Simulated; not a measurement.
# CsGdC: one candidate of a structure search, part 2 of 2

The task: take a trial cell of CsGdC to zero force and stress.

DFT PBE, scalar-relativistic, plane waves, PAW.

## 4. Final relaxation

The end of the coarse run is made exact in the group found at a tolerance of 0.06 Å and reduced to its primitive cell.

The input, input.yaml:

```yaml
crystal:
  lattice:
    - [4.1097374895, 0.0, 0.0]
    - [-2.0548687447, 3.5591370688, 0.0]
    - [0.0, 0.0, 6.4372054688]
  atoms:
    - { symbol: Cs, position: [0.0, 0.0, 0.0] }
    - { symbol: Gd, position: [0.3333333333, 0.6666666667, 0.5], spin: 7.44 }
    - { symbol: C, position: [0.6666666667, 0.3333333333, 0.5], spin: -0.36 }
basis:
  ecutwfc: 420
kpoints:
  mp_grid: { grid: [12, 12, 8] }
hamiltonian:
  xc: pbe
scf:
  occupations: { method: gaussian, width: 0.1 }
output:
  forces: true
  stress: true
  eigenvalues: true
  populations: true
  write_density: true
  write_potential: true
  elf: true
  volumetric_format: npy
magnetization:
  spin_polarized: true
relax:
  adjacent_minimum: "off"
  f_tol: 0.01
  max_steps: 80
  cell: { stress_tol: 0.05 }
```

Command:

```console
> dft run input.yaml --threads 1 --pin off --max-ram 2560MiB --backend cpu --events-out ev --progress --plain --runs-dir out
```

The log of the run:

```text
Warning: RAYON_NUM_THREADS=1 ignored (pool sized by the plan → 1); use --threads N
Gd: projections on atomic orbitals take those of the free atom [Kr 4d10] 4f7 5s2 5p6 5d1 6s2, of charge +0.00 (hamiltonian.pseudopotentials.projection_atoms); the dataset's partial waves leave at most 2.5e-4 of an orbital's norm unspanned inside its sphere
Engine: dft, aarch64-unknown-linux-gnu
Pseudopotentials: kind: paw
Pseudopotential: Cs, paw, valence charge 9, recommended cutoff 420 eV (normal), Cs.paw
Pseudopotential: Gd, paw, valence charge 18, recommended cutoff 420 eV (normal), Gd.paw
Pseudopotential: C, paw, valence charge 4, recommended cutoff 420 eV (normal), C.paw
Functional definition: PBE
  parameter kappa = 0.804
  parameter beta = 0.06672455060314922
  exchange = pbe_x(kappa = kappa, mu = beta*pi^2/3)
  correlation = pbe_c(beta = beta)
Crystal: 3 atoms, lattice volume = 94.158 Å³
Basis set: ecut = 420 eV, 1797 PW (Γ), exchange–correlation on 60×60×90 points (8 copies of the dense FFT grid, shifted against one another)
Bands: 24, of which v1, the nominal top of the filled ones, is band 16 counted from 1 (15 counted from 0)
Symmetry: 12 space group operations
Space group: P-6m2 (ITA 187), of the structure as read, at distance tolerance 4.5e-5 Å
Magnetic group: BNS 187.209 (UNI 1439), of the structure as read, at distance tolerance 4.5e-5 Å
k-points: 95 of 1152 (time reversal used)
Non-local potential: Cs, projectors of the file, l = 0: 3, l = 1: 2, l = 2: 2, l = 3: 2
Non-local potential: Gd, projectors of the file, l = 0: 3, l = 1: 2, l = 2: 2, l = 3: 3
Non-local potential: C, projectors of the file, l = 0: 2, l = 1: 2, l = 2: 1
PAW form: soft (Blöchl's): semilocal exchange-correlation on the pseudo side does not see the compensation charge
PAW one-centre angular grid: Cs, 194 points (default); XC on 64 Gauss nodes
PAW one-centre angular grid: Gd, 590 points (default); XC on 64 Gauss nodes
PAW one-centre angular grid: C, 110 points (default); XC on 64 Gauss nodes
Initial density: superposition of atomic densities (chi_scale 0.1, normalization cell, long waves kept (reshape's long-wave potential 0.06 eV rms))
Starting moments: Σ|m| = 7.8 μB on 2 of 3 sites
Initial wavefunctions: pseudopotential atomic-orbital guess
Functional: x = pbe(κ = 0.804, μ = 0.2195149727645171), c = pbe(β = 0.06672455060314922)
SCF iter   1: F=—  HF=-15249.387308 eV  |F-HF|=—  |Δ(HF+E_count)|=         —  Δρ=2.02e-2 (↑1.04e-2 ↓2.02e-2)  dr2=1.10e0  dr2_m=8.05e-2  M=6.837 μB ∫|m|=7.341 μB  β_m=0.30  ethr=3.10e-3  ⟨swp⟩=6.1  Hψ=21102  notcnv=0
Mixer restart at iter 1: flushing history
preconditioner: auto → Kerker (q_TF=auto, 2.267 Å⁻¹)  [metal: Δε(μ)=0.005 eV  Ē_g=7.172 eV  σ=0.100 eV  W_gap=0.03  n_scr=22 (ndim 8)  ℏωp=17.5 eV  f_vac=0.000  D(μ)=4.40/eV (n_scr^D=34)]
spin=Collinear: Kerker preconditioning applied to the charge; magnetization (m = ρ↑ − ρ↓) channel mixes plain (no charge-response kernel on spin).
SCF iter   2: F=—  HF=-15250.683032 eV  |F-HF|=—  |Δ(HF+E_count)|=    1.30e0  Δρ=1.74e-2 (↑9.88e-3 ↓1.74e-2)  dr2=1.01e0  dr2_m=6.36e-2  M=6.799 μB ∫|m|=7.343 μB  β_m=0.65  ethr=3.10e-3  ⟨swp⟩=1.9  Hψ=7025  notcnv=0  defer=157
SCF iter   3: F=—  HF=-15252.058894 eV  |F-HF|=—  |Δ(HF+E_count)|=    1.38e0  Δρ=1.03e-2 (↑6.50e-3 ↓1.03e-2)  dr2=4.76e-1  dr2_m=1.58e-2  M=6.823 μB ∫|m|=7.369 μB  β_m=0.82  ethr=3.10e-3  ⟨swp⟩=2.5  Hψ=7698  notcnv=0  defer=195
SCF iter   4: F=—  HF=-15252.096340 eV  |F-HF|=—  |Δ(HF+E_count)|=   3.74e-2  Δρ=6.30e-3 (↑6.30e-3 ↓2.68e-3)  dr2=5.91e-2  dr2_m=8.84e-3  M=6.829 μB ∫|m|=7.473 μB  β_m=0.70  ethr=1.54e-3  ⟨swp⟩=3.4  Hψ=10768  notcnv=0  defer=247
SCF iter   5: F=—  HF=-15252.057390 eV  |F-HF|=—  |Δ(HF+E_count)|=         —  Δρ=3.44e-3 (↑2.46e-3 ↓3.44e-3)  dr2=8.07e-3  dr2_m=6.59e-3  M=6.823 μB ∫|m|=7.593 μB  β_m=0.70  ethr=1.91e-4  ⟨swp⟩=2.5  Hψ=10277  notcnv=0  defer=266
Mixer restart at iter 5: flushing history
SCF iter   6: F=—  HF=-15252.068950 eV  |F-HF|=—  |Δ(HF+E_count)|=   1.16e-2  Δρ=1.93e-3 (↑1.64e-3 ↓1.93e-3)  dr2=2.17e-3  dr2_m=2.35e-3  M=6.849 μB ∫|m|=7.674 μB  β_m=0.85  ethr=2.60e-5  ⟨swp⟩=2.0  Hψ=6403  notcnv=0  defer=266
SCF iter   7: F=—  HF=-15252.076852 eV  |F-HF|=—  |Δ(HF+E_count)|=   7.90e-3  Δρ=1.10e-3 (↑1.10e-3 ↓5.74e-4)  dr2=1.45e-3  dr2_m=5.38e-4  M=6.892 μB ∫|m|=7.789 μB  β_m=0.93  ethr=7.00e-6  ⟨swp⟩=2.1  Hψ=8439  notcnv=0  defer=266
SCF iter   8: F=—  HF=-15252.077935 eV  |F-HF|=—  |Δ(HF+E_count)|=   1.08e-3  Δρ=6.56e-4 (↑6.56e-4 ↓4.90e-4)  dr2=1.64e-3  dr2_m=1.44e-4  M=6.904 μB ∫|m|=7.831 μB  β_m=0.96  ethr=4.69e-6  ⟨swp⟩=2.0  Hψ=8111  notcnv=0  defer=264
SCF iter   9: F=—  HF=-15252.078081 eV  |F-HF|=—  |Δ(HF+E_count)|=   1.46e-4  Δρ=2.92e-4 (↑2.92e-4 ↓2.28e-4)  dr2=4.35e-4  dr2_m=2.27e-5  M=6.909 μB ∫|m|=7.847 μB  β_m=0.98  ethr=4.69e-6  ⟨swp⟩=2.1  Hψ=7592  notcnv=0  defer=264
SCF iter  10: F=—  HF=-15252.078030 eV  |F-HF|=—  |Δ(HF+E_count)|=   5.14e-5  Δρ=6.79e-5 (↑6.79e-5 ↓5.46e-5)  dr2=3.73e-5  dr2_m=5.18e-7  M=6.909 μB ∫|m|=7.849 μB  β_m=0.99  ethr=1.40e-6  ⟨swp⟩=2.0  Hψ=6263  notcnv=0  defer=264
SCF iter  11: F=—  HF=-15252.078003 eV  |F-HF|=—  |Δ(HF+E_count)|=   2.67e-5  Δρ=2.34e-5 (↑2.34e-5 ↓1.56e-5)  dr2=2.17e-6  dr2_m=5.20e-8  M=6.909 μB ∫|m|=7.847 μB  β_m=1.00  ethr=1.20e-7  ⟨swp⟩=2.9  Hψ=7169  notcnv=0  defer=264
SCF iter  12: F=—  HF=-15252.078004 eV  |F-HF|=—  |Δ(HF+E_count)|=   7.07e-7  Δρ=1.09e-5 (↑1.09e-5 ↓5.58e-6)  dr2=5.26e-7  dr2_m=1.52e-8  M=6.909 μB ∫|m|=7.847 μB  β_m=1.00  ethr=6.98e-9  ⟨swp⟩=2.2  Hψ=6164  notcnv=0  defer=264
SCF iter  13: F=—  HF=-15252.078004 eV  |F-HF|=—  |Δ(HF+E_count)|=   1.40e-7  Δρ=1.77e-6 (↑1.72e-6 ↓1.77e-6)  dr2=1.26e-8  dr2_m=4.52e-10  M=6.909 μB ∫|m|=7.847 μB  β_m=1.00  ethr=1.70e-9  ⟨swp⟩=2.1  Hψ=6066  notcnv=0  defer=264
SCF iter  14: F=-15252.078004 eV  HF=-15252.078004 eV  |F-HF|=8.66e-10  |Δ(HF+E_count)|=   9.41e-9  Δρ=1.08e-6 (↑1.08e-6 ↓4.04e-7)  dr2=2.67e-9  dr2_m=2.66e-10  M=6.909 μB ∫|m|=7.847 μB  ethr=4.05e-11  ⟨swp⟩=10.0  Hψ=30007  notcnv=0
SCF 1 converged in 14 iterations: F = -15252.078004 eV  dr2 = 2.67e-9
relax step   1: F+E_penalty+E_count = -15252.07800385 eV  Δ(F+E_penalty+E_count) = +0.000e0 eV  max|allowed force component| = 1.733e-16 eV/Å  Δτ_max = 0.0000 Å  P = +0.050 GPa  Ω = 94.158 Å³  (14 SCF iters, dr2 threshold 1.00e-7 eV, accepted)
[... 14 lines left out ...]
relax step   2: F+E_penalty+E_count = -15252.07868249 eV  Δ(F+E_penalty+E_count) = -6.786e-4 eV  max|allowed force component| = 1.853e-16 eV/Å  Δτ_max = 0.0000 Å  P = +0.097 GPa  Ω = 94.370 Å³  energy of the carried Pulay correction = -7.457e-5 eV  (6 SCF iters, dr2 threshold 2.51e-7 eV, accepted)
[... 14 lines left out ...]
relax step   3: F+E_penalty+E_count = -15252.07911500 eV  Δ(F+E_penalty+E_count) = -4.325e-4 eV  max|allowed force component| = 1.606e-16 eV/Å  Δτ_max = 0.0000 Å  P = -0.001 GPa  Ω = 95.429 Å³  energy of the carried Pulay correction = -4.591e-4 eV  (8 SCF iters, dr2 threshold 1.42e-7 eV, accepted)
[... 15 lines left out ...]
relax step   4: F+E_penalty+E_count = -15252.07965000 eV  Δ(F+E_penalty+E_count) = -5.350e-4 eV  max|allowed force component| = 1.056e-16 eV/Å  Δτ_max = 0.0000 Å  P = +0.006 GPa  Ω = 95.429 Å³  stress off target by 1.78e-2 GPa  SCF on the basis re-selected at this cell (its energy is not comparable with the rows above)  (10 SCF iters)
basis re-selected at this cell: Δ(F+E_penalty+E_count) = -5.350e-4 eV, ΔP = +0.008 GPa vs the last step (what re-selecting the basis moved, of the pressure what is left beyond the Pulay correction that the steps carried, after the strain that the cell walked since its last selection, with what the two solves' SCF thresholds leave and, on support functions, any second-order correction that the steps lacked; it is no measure of the basis error at this ecutwfc). This SCF's stress stands 1.78e-2 GPa from its target on what of the cell is left free (relax.cell.stress_tol is 5.00e-2 GPa) and its largest allowed force component is 1.06e-16 eV/Å (relax.f_tol is 1.00e-2 eV/Å): within both
SCF converged after 10 iterations
Magnetization: 6.9036 μB (18.9518 up, 12.0482 down)
Absolute magnetization: 7.8623 μB (∫|ρ↑−ρ↓|, with the PAW one-centre terms)
Spin contamination: 0.4268 ħ² per cell (⟨S²⟩ above its minimum at these occupations)
Per-site moments (μB) at R_I (Å): [(0.12225091154085713, 1.6660639545670737), (6.758612124594964, 0.9774517096020734), (-0.39503573279964843, 0.9774517096020734)]
Free energy (F): -15252.079650 eV
Harris-Foulkes:  -15252.079650 eV  (|F-HF|=3.64e-12)
Internal energy: -15252.065933 eV  (E = F + TS)
E sigma→0 (E₀):  -15252.072792 eV
Entropy (-TS):   -0.013717 eV (-4.572 meV/atom)
Fermi energy:    8.302762 eV
--- Per-component energies (eV) ---
  E_band       = -110.753027
  E_kinetic    = 629.377678
  E_local      = -3253.744867  (includes V_loc(G=0)·N_el)
  E_nonlocal   = 347.880989
  E_hartree    = 1367.002292
  E_xc         = -454.484434
  E_vxc        = -437.420504  (∫ρ·V_xc dr)
  E_paw        = -11614.977776  (= ΣΔE_a)
  E_vpaw       = -130.850899  (= ΣTr[D̂ρ^β])
  E_aug_tail   = 0.000003  (compensation charges beyond the density's cutoff)
  E_ewald      = -2273.119819
  E_smearing   = -0.013717  (= −TS)
  E_closure    = -0.000000  (closes the sum)
  Σ components = -15252.079650   (vs F -15252.079650, Δ=0.00e0)
--- Forces (eV/Å), atoms counted from 1 ---
  atom   1  Cs    -0.00000000     0.00000000    -0.00000000
  atom   2  Gd    -0.00000000     0.00000000     0.00000000
  atom   3  C      0.00000000    -0.00000000    -0.00000000
  max |Σ_I F_I| component: 3.56e-17 eV/Å
--- Stress (GPa, compression-positive) ---
        0.000636       0.000000      -0.000000
        0.000000       0.000636       0.000000
       -0.000000       0.000000       0.017778
  P = ⅓ Tr σ = 0.0063 GPa (0.063 kbar)
--- Band table (eV; the first three rows and the last of 190) ---
  k-point 0 ↑: bands = ["-35.9785", "-15.2712", "-13.7508", "-13.2889", "-13.2889", "-2.0987", "-1.5492", "-1.5492", "-0.3228", "4.4319", "4.5097", "4.5097", "4.5627", "4.5627", "4.6840", "4.7412", "6.7617", "6.8951", "6.8951", "7.9784", "9.9576", "11.2994", "11.2994", "11.5749"]
  k-point 1 ↑: bands = ["-35.9786", "-15.2724", "-13.7487", "-13.2889", "-13.2889", "-2.1237", "-1.5492", "-1.5492", "-0.2898", "4.4310", "4.5095", "4.5095", "4.5629", "4.5629", "4.6873", "4.7412", "6.7224", "6.8920", "6.8920", "8.0622", "9.9290", "11.1208", "11.1208", "11.8085"]
  k-point 2 ↑: bands = ["-35.9786", "-15.2755", "-13.7438", "-13.2889", "-13.2889", "-2.1809", "-1.5493", "-1.5493", "-0.2132", "4.4289", "4.5091", "4.5091", "4.5634", "4.5634", "4.6955", "4.7412", "6.6346", "6.8846", "6.8846", "8.2939", "9.7881", "10.9140", "10.9140", "12.0994"]
  k-point 94 ↓: bands = ["-32.9282", "-15.0570", "-11.4826", "-11.3884", "-11.2649", "-2.3707", "-2.3682", "-1.7695", "0.4554", "6.7675", "6.9833", "8.2612", "9.2477", "9.4711", "9.4933", "9.6395", "9.8106", "9.8138", "9.8384", "9.9447", "10.2540", "10.8797", "10.9502", "11.0298"]
--- Relaxed structure (3 steps of the walk, 3 accepted, 1 SCFs on fresh bases) ---
  F+E_penalty+E_count = -15252.07965000 eV   max|allowed force component| = 1.056e-16 eV/Å   (the final SCF, on the basis selected at the relaxed cell)
  cell:  # Å, volume = 95.4287 Å³
    - [4.104232782971762, -2.8828641510299536e-11, 1.2333228840221529e-18]
    - [-2.0521163914609146, 3.5543698531128647, -6.166614420035742e-19]
    - [1.9317907370236632e-18, -1.3625605343020562e-34, 6.5416056133210105]
  atoms:
    - { symbol: Cs, position: [9.28358303564226e-33, 6.445372885778375e-33, -2.6345101463059615e-34] }
    - { symbol: Gd, position: [0.3333333333333334, 0.6666666666666666, 0.5] }
    - { symbol: C, position: [0.6666666666666666, 0.33333333333333337, 0.5] }
--- Löwdin populations: 3 sites ---
  site symbol       q [e]    m [muB]
     0     Cs      8.3123     0.0954
     1     Gd     17.7205     7.2668
     2      C      4.7647    -0.5377
  spilling = 0.006529 (of n_electrons = 31.000000)
```

It took 3.3 min on 1 thread of Arm Neoverse V2, shared host; peak memory 0.62 GiB.

Relaxation path:

| step | E - E(step 1) (eV/cell) | largest force component (eV/Å) | pressure (GPa) | volume (Å³) |
| --- | --- | --- | --- | --- |
| 1 | 0.0000 | 0.0000 | 0.05 | 94.16 |
| 2 | -0.0007 | 0.0000 | 0.10 | 94.37 |
| 3 | -0.0011 | 0.0000 | 0.00 | 95.43 |
| 4 | -0.0016 | 0.0000 | 0.01 | 95.43 |

Step 1 is the start. Step 4 repeats the geometry before it on a plane-wave basis chosen anew for that cell, so its energy need not be comparable with the rows above.

|  | before | after | change |
| --- | --- | --- | --- |
| a (Å) | 4.110 | 4.104 | -0.1 % |
| b (Å) | 4.110 | 4.104 | -0.1 % |
| c (Å) | 6.437 | 6.542 | +1.6 % |
| volume (Å³/atom) | 31.39 | 31.81 | +1.3 % |
| shortest distance (Å) | 2.373 | 2.370 | -0.1 % |
| space group (0.01 Å) | P-6m2 | P-6m2 | same |

The run keeps the 12 symmetry operations of the start, so it could not have lowered the symmetry.

Per atom:

```csv
atom,moment in the atom's sphere (μB),Löwdin electrons
Cs1,0.12,8.31
Gd2,6.76,17.72
C3,-0.40,4.76
```

The Löwdin counts miss 0.20 of the 31 electrons, which the atomic orbitals do not span, so they are no charges.

Density in a lattice plane of the grid's cell (edges 4.10 and 4.10 Å, at 0.500 of the third edge), which holds Gd and C.

Values in e/Å³, 12 rows by 12 columns:
```
 0.05  0.06  0.11  0.28  0.72  1.23  1.20  0.68  0.26  0.10  0.06  0.05
 0.07  0.11  0.35  1.33  3.51  4.73  3.25  1.19  0.29  0.10  0.07  0.07
 0.12  0.28  1.33  4.93  9.80  9.57  4.83  1.23  0.26  0.13  0.11  0.11
 0.24  0.72  3.51  9.80 13.49  9.80  3.51  0.72  0.24  0.22  0.22  0.22
 0.39  1.23  4.73  9.57  9.80  4.83  1.34  0.43  0.40  0.49  0.48  0.39
 0.47  1.20  3.25  4.83  3.51  1.34  0.54  0.58  0.92  1.10  0.89  0.55
 0.39  0.68  1.19  1.23  0.72  0.43  0.58  1.13  1.60  1.61  1.13  0.56
 0.24  0.26  0.29  0.26  0.24  0.40  0.92  1.60  1.56  1.60  0.92  0.40
 0.12  0.10  0.10  0.13  0.22  0.49  1.10  1.61  1.60  1.10  0.51  0.22
 0.07  0.06  0.07  0.11  0.22  0.48  0.89  1.13  0.92  0.51  0.24  0.12
 0.05  0.05  0.07  0.11  0.22  0.39  0.55  0.56  0.40  0.22  0.12  0.07
 0.04  0.05  0.07  0.12  0.24  0.39  0.47  0.39  0.24  0.12  0.07  0.05
```
Columns run along the first of these edges and rows up along the second, over one cell in 12 and 12 even steps from the bottom left corner. Atoms in the plane (fractional): Gd at (0.33, 0.67), C at (0.67, 0.33).

ELF in the same plane.

Ten even steps from '0' (0.07) to '9' (0.85):
```
000000012233332110000000
000001245677765310000000
000014689999987520000111
100247999999998520012332
101479997689997410134542
113699863479986211367753
125799732589863124788863
126899756898642358999863
136899989986423689999973
136899999863246999999974
125789987433479987789974
123567653225798633579973
112333211358986201589973
100010013689974103799863
100000136899986457999863
100001358999998899999752
000013578999999999987642
000123567788888887765421
000112334444444444332210
000001111111111111110000
```
Columns run along the first of these edges and rows up along the second, over one cell in 24 and 20 even steps from the bottom left corner. Atoms in the plane (fractional): Gd at (0.33, 0.67), C at (0.67, 0.33).

Both are smooth fields of the valence electrons: close to the nuclei they are not physical.

Spin density (up less down) in a lattice plane of the grid's cell (edges 4.10 and 4.10 Å, at 0.500 of the third edge), which holds Gd and C.

Values in e/Å³, 12 rows by 12 columns:
```
 0.00  0.01  0.01  0.03  0.08  0.19  0.17  0.07  0.02  0.01  0.00  0.00
 0.00  0.01  0.04  0.27  1.38  2.31  1.15  0.19  0.04  0.01  0.00  0.00
 0.00  0.03  0.27  2.49  7.97  7.51  2.32  0.21  0.02  0.00 -0.01 -0.01
 0.00  0.08  1.38  7.97 14.53  7.97  1.38  0.08  0.00 -0.02 -0.02 -0.02
 0.00  0.19  2.31  7.51  7.97  2.48  0.25  0.00 -0.04 -0.06 -0.06 -0.04
 0.00  0.17  1.15  2.32  1.38  0.25  0.01 -0.06 -0.13 -0.16 -0.12 -0.06
 0.00  0.07  0.19  0.21  0.08  0.00 -0.06 -0.16 -0.25 -0.25 -0.16 -0.06
 0.00  0.02  0.04  0.02  0.00 -0.04 -0.13 -0.25 -0.24 -0.25 -0.13 -0.04
 0.00  0.01  0.01  0.00 -0.02 -0.06 -0.16 -0.25 -0.25 -0.16 -0.07 -0.02
 0.00  0.00  0.00 -0.01 -0.02 -0.06 -0.12 -0.16 -0.13 -0.07 -0.03 -0.01
 0.00  0.00  0.00 -0.01 -0.02 -0.04 -0.06 -0.06 -0.04 -0.02 -0.01  0.00
 0.00  0.00  0.00  0.00  0.00  0.00  0.00  0.00  0.00  0.00  0.00  0.00
```
Columns run along the first of these edges and rows up along the second, over one cell in 12 and 12 even steps from the bottom left corner. Atoms in the plane (fractional): Gd at (0.33, 0.67), C at (0.67, 0.33).

Maxima of ELF outside the ion cores: 0.85 beside C, off the lines to its neighbours, 0.9 Å from C.

## 5. The same system, input altered

The input, input.yaml:

```yaml
crystal:
  lattice:
    - [4.104232783, 0.0, 0.0]
    - [-2.0521163915, 3.5543698531, 0.0]
    - [0.0, 0.0, 6.5416056133]
  atoms:
    - { symbol: Cs, position: [0.0, 0.0, 0.0] }
    - { symbol: Gd, position: [0.3333333333, 0.6666666667, 0.5], spin: 7.44 }
    - { symbol: C, position: [0.6666666667, 0.3333333333, 0.5], spin: -0.36 }
basis:
  ecutwfc: 420
kpoints:
  mp_grid: { grid: [12, 12, 8] }
hamiltonian:
  xc: pbe
scf:
  occupations: { method: gaussian, width: 0.1 }
  NELM: 60
  max_iter: 80
output:
  forces: true
  eigenvalues: true
  stress: true
magnetization:
  spin_polarized: true
```

Command:

```console
> dft run input.yaml --threads 1 --pin off --max-ram 2560MiB --backend cpu --events-out ev --progress --plain --runs-dir out
```

The log of the run:

```text
Error: YAML parse error: error: line 18 column 3: unknown field `NELM`, expected one of max_iter, algorithm, n_extra_bands, self_checks, convergence, lower_state_search, omitted_lower_state_checks, lower_solution_reach, mixing, occupations, eigensolver, initial_density, exx
  --> <input>:18:3
   |
16 | scf:
17 |   occupations: { method: gaussian, width: 0.1 }
18 |   NELM: 60
   |   ^ unknown field `NELM`, expected one of max_iter, algorithm, n_extra_bands, self_checks, convergence, lower_state_search, omitted_lower_state_checks, lower_solution_reach, mixing, occupations, eigensolver, initial_density, exx
19 |   max_iter: 80
20 | output:
   |
```

Run time: 0.02 s. Hardware: 1 thread of Arm Neoverse V2, shared host; peak memory 0.021 GiB.

## 6. Why it ended so

The run ended at the input check. The line that matters: «line 18 column 3: unknown field `NELM`, expected one of max_iter, algorithm, n_extra_bands, self_checks, convergence, ...»

Look at the input: scf.NELM is 60; scf.max_iter is 80. The key belongs to a different code's input format, or to another block.


## 7. Summary of results

The summary covers parts 1 to 2. Changes of volume or cell count from the first structure of part 1.

| quantity | value |
| --- | --- |
| symmetry at the end (tolerance 0.05 Å) | space group P-6m2 (No. 187) |
| conventional cell | a = 4.104 Å, b = 4.104 Å, c = 6.542 Å, α = 90.00°, β = 90.00°, γ = 120.00° |
| volume | 31.81 Å³/atom |
| energy over the elements | +0.62 eV/atom |
| gap on the mesh | none (metal) |
| total moment | 6.90 μB/cell |

What this shows: The space group P-6m2 (No. 187) is kept, and the volume per atom shrinks by 7.8 % from the first guess. With a positive formation energy it can't be a ground state. No finished test with a distortion of lower symmetry is shown, so the end may be a saddle point. Spin-orbit coupling is left out for Gd. The open f shell has no Hubbard U here, which places its levels poorly. Other magnetic orders were not searched.
